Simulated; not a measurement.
# TiSi2: response to strain, part 2 of 2

TiSi2 is deformed so: equal xx and yy strain of +2 %. What stress and forces result, by LAPW, PAW and all-electron datasets made for the crystal?

DFT PBE; a database cell (COD). «Crystal datasets» are all-electron PAW datasets made for this crystal. The steps go on from the part before.

## (5) Datasets made for this crystal

Input file input.yaml:

```yaml
crystal:
  lattice:
    - [0.0, 4.20036, 4.2615]
    - [2.43423, 0.0, 4.2615]
    - [2.43423, 4.20036, 0.0]
  atoms:
    - { symbol: Ti, position: [0.75, 0.75, 0.75] }
    - { symbol: Ti, position: [0.5, 0.5, 0.5] }
    - { symbol: Si, position: [0.083, 0.417, 0.083] }
    - { symbol: Si, position: [0.417, 0.083, 0.417] }
    - { symbol: Si, position: [0.167, 0.833, 0.167] }
    - { symbol: Si, position: [0.833, 0.167, 0.833] }
kpoints:
  mp_grid: { grid: [8, 8, 8] }
scf:
  occupations: { method: fermi_dirac, width: 0.08 }
hamiltonian:
  xc: pbe
  pseudopotentials: { kind: all_electron, datasets: crystal }
output:
  forces: true
  stress: true
  eigenvalues: true
  efg: { contact_densities: true }
```

The run is started by

```
$ dft run input.yaml --threads 2 --pin off --max-ram 6144MiB --backend cpu --events-out ev --progress --plain --runs-dir out
```

Output:

```text
hamiltonian.pseudopotentials.datasets: crystal makes datasets for this crystal and solves the spheres of its atoms anew in each pass: cutoff 260.0 eV, the density's 1040.0 eV; for an error of 0.50 meV an atom under PBE, 3.0 meV for the cell; an energy difference from a run of another recipe may be off by several times the error for the cell, under r2SCAN by more, where some 0.1 meV an atom stays at smaller errors; Si in spheres of 1.175 Å, 4 of its electrons in bands; Ti in spheres of 1.376 Å, 4 of its electrons in bands, 8 on its site; only band paths and densities of states list, in semicore columns, the levels of the semicore shells that are solved separately: 3s of Ti, 3p of Ti
Engine: dft
Pseudopotentials: kind: all_electron
Pseudopotential: Ti, paw, valence charge 12, recommended cutoff 260 eV (normal), Koelling and Harmon's equation, gaussian nucleus
Pseudopotential: Si, paw, valence charge 4, recommended cutoff 260 eV (normal), Koelling and Harmon's equation, gaussian nucleus
Functional definition: PBE
  parameter kappa = 0.804
  parameter beta = 0.06672455060314922
  exchange = pbe_x(kappa = kappa, mu = beta*pi^2/3)
  correlation = pbe_c(beta = beta)
Crystal: 6 atoms, lattice volume = 87.145 Å³
Basis set: ecut = 260 eV, 815 PW (Γ), exchange–correlation on 64×54×54 points (8 copies of the dense FFT grid, shifted against one another)
Bands: 18, of which v1, the nominal top of the filled ones, is band 12 counted from 1 (11 counted from 0)
Symmetry: 8 space group operations
Space group: Fddd (ITA 70), of the structure as read, at distance tolerance 4.4e-5 Å
k-points: 95 of 512
Non-local potential: Ti, projectors of the file, l = 0: 1, l = 1: 1, l = 2: 2
Non-local potential: Si, projectors of the file, l = 0: 1, l = 1: 1
PAW form: soft (Blöchl's): semilocal exchange-correlation on the pseudo side does not see the compensation charge
PAW one-centre angular grid: Ti, 590 points (default); XC on its mesh's 1951 points in the sphere
PAW one-centre angular grid: Si, 110 points (default); XC on its mesh's 1949 points in the sphere
Initial density: superposition of atomic densities (neutral atoms: chi_scale 0, normalization atom)
Initial wavefunctions: pseudopotential atomic-orbital guess
Functional: x = pbe(κ = 0.804, μ = 0.2195149727645171), c = pbe(β = 0.06672455060314922)
iter 1 solved again at ethr=4.96e-3 eV; its pass at ethr=1.00e-1 eV (dr2=1.19e0 eV) is discarded
SCF iter   1: F=—  HF=-78039.473170 eV  |F-HF|=—  |Δ(HF+E_count)|=         —  Δρ=3.76e-2  dr2=1.21e0  ethr=4.96e-3  ⟨swp⟩=3.6  Hψ=11566  notcnv=0
preconditioner: auto → Kerker (q_TF=auto, 2.201 Å⁻¹)  [metal: Δε(μ)=0.016 eV  Ē_g=6.380 eV  σ=0.080 eV  W_gap=0.05  n_scr=16 (ndim 8)  ℏωp=19.5 eV  f_vac=0.005  D(μ)=1.96/eV (n_scr^D=12)]
SCF iter   2: F=—  HF=-78039.212949 eV  |F-HF|=—  |Δ(HF+E_count)|=   2.60e-1  Δρ=2.06e-2  dr2=4.56e-1  ethr=4.96e-3  ⟨swp⟩=2.1  Hψ=3432  notcnv=0  defer=1
iter 3 solved again at ethr=1.76e-4 eV; its pass at ethr=1.90e-3 eV (dr2=4.23e-2 eV) is discarded
SCF iter   3: F=—  HF=-78039.080921 eV  |F-HF|=—  |Δ(HF+E_count)|=   1.32e-1  Δρ=6.79e-3  dr2=3.63e-2  ethr=1.76e-4  ⟨swp⟩=3.9  Hψ=8218  notcnv=0  defer=16
eigensolver tolerance schedule: the retry pair's looser diagonalisation over-reported the residual by 0.16 of it (diagonalisation noise at 0.18 of the residual, at the tolerance the schedule requests for it); recorded, not acted on — ethr = c·dr2/N_el stays at c = 1.0e-1
SCF iter   4: F=—  HF=-78039.073243 eV  |F-HF|=—  |Δ(HF+E_count)|=   7.68e-3  Δρ=2.38e-3  dr2=4.71e-3  ethr=1.51e-4  ⟨swp⟩=3.0  Hψ=3645  notcnv=0  defer=4
SCF iter   5: F=—  HF=-78039.072588 eV  |F-HF|=—  |Δ(HF+E_count)|=   6.54e-4  Δρ=1.21e-3  dr2=2.07e-3  ethr=1.96e-5  ⟨swp⟩=3.4  Hψ=3612  notcnv=0  defer=4
SCF iter   6: F=—  HF=-78039.072217 eV  |F-HF|=—  |Δ(HF+E_count)|=   3.71e-4  Δρ=1.30e-4  dr2=1.20e-5  ethr=8.64e-6  ⟨swp⟩=3.3  Hψ=4133  notcnv=0  defer=4
SCF iter   7: F=—  HF=-78039.072232 eV  |F-HF|=—  |Δ(HF+E_count)|=   1.50e-5  Δρ=9.95e-5  dr2=1.66e-5  ethr=4.98e-8  ⟨swp⟩=4.8  Hψ=5315  notcnv=0  defer=3
SCF iter   8: F=—  HF=-78039.072229 eV  |F-HF|=—  |Δ(HF+E_count)|=   3.03e-6  Δρ=2.73e-5  dr2=1.04e-6  ethr=4.98e-8  ⟨swp⟩=4.0  Hψ=3864  notcnv=0
SCF iter   9: F=-78039.072229 eV  HF=-78039.072229 eV  |F-HF|=7.06e-8  |Δ(HF+E_count)|=   2.26e-7  Δρ=7.22e-6  dr2=8.52e-8  ethr=4.32e-9  ⟨swp⟩=2.9  Hψ=3134  notcnv=0
SCF 1 converged in 9 iterations: F = -78039.072230 eV  dr2 = 8.52e-8
  Residual-converged pass: ⟨swp⟩=5.1  Hψ=5856  notcnv=0  max |occ|·‖R‖ = 6.7e-6 eV (tolerance 6.7e-6 eV)  dr2=4.52e-8  dr2_onsite=1.71e-8  max |Δocc| = 1.2e-8
SCF converged after 9 iterations
Free energy (F): -78039.072230 eV
Harris-Foulkes:  -78039.072230 eV  (|F-HF|=7.06e-8)
Internal energy: -78039.028137 eV  (E = F + TS)
E sigma→0 (E₀):  -78039.050183 eV
Entropy (-TS):   -0.044094 eV (-7.349 meV/atom)
Past the cutoff: the bands carry plane waves up to 1.75 times it, of which those up to 1.5 times it add -0.000163 eV an atom, each by itself; the spheres take 0.000053 eV an atom off the energy for waves past 1.75 times it
By the cutoff:   a pressure is off by up to 0.005 GPa (1.2 times the spheres' own share and the shells' term, over an atom's volume, and 0.004 GPa: a bound that held against runs at twice the plane waves)
Past the cutoffs: a stress includes 0.0017 GPa for waves and charges beyond them, in addition to the slope of what the spheres take
In the spheres:  the bands' charges fall short by 3.9e-7 e at most (sound up to 1e-3), those of shells solved beside the bands by 3.7e-6 e (sound up to 5e-4)
Fermi energy:    13.385919 eV
--- Per-component energies (eV) ---
  The terms above E_closure are by the made datasets' own strengths, without shells solved beside the bands.
--- Forces (eV/Å), atoms counted from 1 ---
  atom   1  Ti     0.00000000     0.00000000     0.00000000
  atom   2  Ti     0.00000000     0.00000000     0.00000000
  atom   3  Si     0.00000000     0.16147594     0.00000000
  atom   4  Si     0.00000000    -0.16147594     0.00000000
  atom   5  Si     0.00000000    -0.16147594     0.00000000
  atom   6  Si     0.00000000     0.16147594     0.00000000
  max |Σ_I F_I| component: 2.78e-17 eV/Å
--- Stress (GPa, compression-positive) ---
       -3.623419       0.000000       0.000000
        0.000000      -4.547858       0.000000
        0.000000       0.000000       0.134120
  P = ⅓ Tr σ = -2.6791 GPa (-26.791 kbar)
  It holds what live shells' own plane waves past their cutoff add
--- PAW observables at the nuclei: V_zz in 10²¹ V/m², potentials from the cell's mean, atoms counted from 1 ---
  atom   1  Ti V_zz =    -1.797513   η = 0.8524   by run symmetry: allowed
            electrostatic potential = -2531.006977 V   contact ρ = 56829.339758 e/Å³
  atom   2  Ti V_zz =    -1.797513   η = 0.8524   by run symmetry: allowed
            electrostatic potential = -2531.006977 V   contact ρ = 56829.339758 e/Å³
  atom   3  Si V_zz =    -3.733215   η = 0.2181   by run symmetry: allowed
            electrostatic potential = -1363.808852 V   contact ρ = 12822.234648 e/Å³
  atom   4  Si V_zz =    -3.733215   η = 0.2181   by run symmetry: allowed
            electrostatic potential = -1363.808852 V   contact ρ = 12822.234648 e/Å³
  atom   5  Si V_zz =    -3.733215   η = 0.2181   by run symmetry: allowed
            electrostatic potential = -1363.808852 V   contact ρ = 12822.234648 e/Å³
  atom   6  Si V_zz =    -3.733215   η = 0.2181   by run symmetry: allowed
            electrostatic potential = -1363.808852 V   contact ρ = 12822.234648 e/Å³
--- Band table (eV; the first three rows and the last of 95) ---
  k-point 0: bands = ["1.0597", "6.7558", "7.5205", "8.2392", "8.7553", "9.4880", "9.6856", "10.9339", "11.2888", "11.3583", "11.6155", "11.8507", "12.5068", "15.3554", "16.3467", "16.5011"]
  k-point 1: bands = ["1.2185", "6.5422", "7.0251", "7.9672", "8.9712", "9.6315", "9.9636", "10.7927", "11.1477", "11.3650", "11.9328", "12.2161", "12.4812", "15.1994", "16.2002", "16.2975"]
  k-point 2: bands = ["1.6808", "5.9703", "6.1395", "7.7991", "8.7792", "9.5047", "10.4191", "10.6705", "11.5981", "11.9793", "12.1953", "12.3593", "13.0585", "14.7733", "15.9084", "16.0026"]
  k-point 94: bands = ["2.9872", "2.9872", "8.3136", "8.3136", "8.5780", "8.5780", "10.5164", "10.5164", "11.7367", "11.7367", "12.3991", "12.3991", "14.3281", "14.3281", "16.4369", "16.4369"]
```

It took 13 s on 2 threads of Arm Neoverse V2, shared host; peak memory 0.88 GiB.

This run gives: pressure -2.68 GPa; no gap; largest force 0.161 eV/Å; Vzz Ti1 -1.80 (η = 0.85), Si3 -3.73 (η = 0.22) (10²¹ V/m²).

## (6) Side by side

Stress (GPa, compression positive):

```csv
method,xx,yy,zz,yz,xz,xy
LAPW,-3.62,-4.55,0.13,0.00,0.00,0.00
PAW,-3.63,-4.54,0.13,0.00,0.00,0.00
crystal datasets,-3.62,-4.55,0.13,0.00,0.00,0.00
```

Forces (eV/Å):

```csv
atom,LAPW x,LAPW y,LAPW z,PAW x,PAW y,PAW z,crystal datasets x,crystal datasets y,crystal datasets z
Ti1,0.000,0.000,0.000,0.000,0.000,0.000,0.000,0.000,0.000
Ti2,0.000,0.000,0.000,0.000,0.000,0.000,0.000,0.000,0.000
Si3,0.000,0.161,0.000,0.000,0.162,0.000,0.000,0.161,0.000
Si4,0.000,-0.161,0.000,0.000,-0.162,0.000,0.000,-0.161,0.000
Si5,0.000,-0.161,0.000,0.000,-0.162,0.000,0.000,-0.161,0.000
Si6,0.000,0.161,0.000,0.000,0.162,0.000,0.000,0.161,0.000
```

| method | pressure (GPa) | largest force (eV/Å) | Vzz Ti1 (10²¹ V/m²) | Vzz Si3 (10²¹ V/m²) | SCF cycles, all passes |
| --- | --- | --- | --- | --- | --- |
| LAPW | -2.68 | 0.161 | – | – | 9 |
| PAW | -2.68 | 0.162 | -1.85 | -3.74 | 6 |
| crystal datasets | -2.68 | 0.161 | -1.80 | -3.73 | 9 |

## (7) What came out

This closing draws on all 2 parts.

```
                                 quantity                                              value
                                 pressure  LAPW -2.68, PAW -2.68, crystal datasets -2.68 GPa
largest shear or deviatoric stress (LAPW)                                           2.81 GPa
```

The largest part of the stress beyond the pressure is 2.81 GPa in size, in the zz component; the atoms are carried along and not relaxed. No run of the undeformed cell stands beside it, so the pressure holds what the given cell had before the change. PAW: stress within 0.01 GPa of LAPW, forces within 1 meV/Å. Crystal datasets: stress within 0.01 GPa of LAPW, forces within 1 meV/Å.
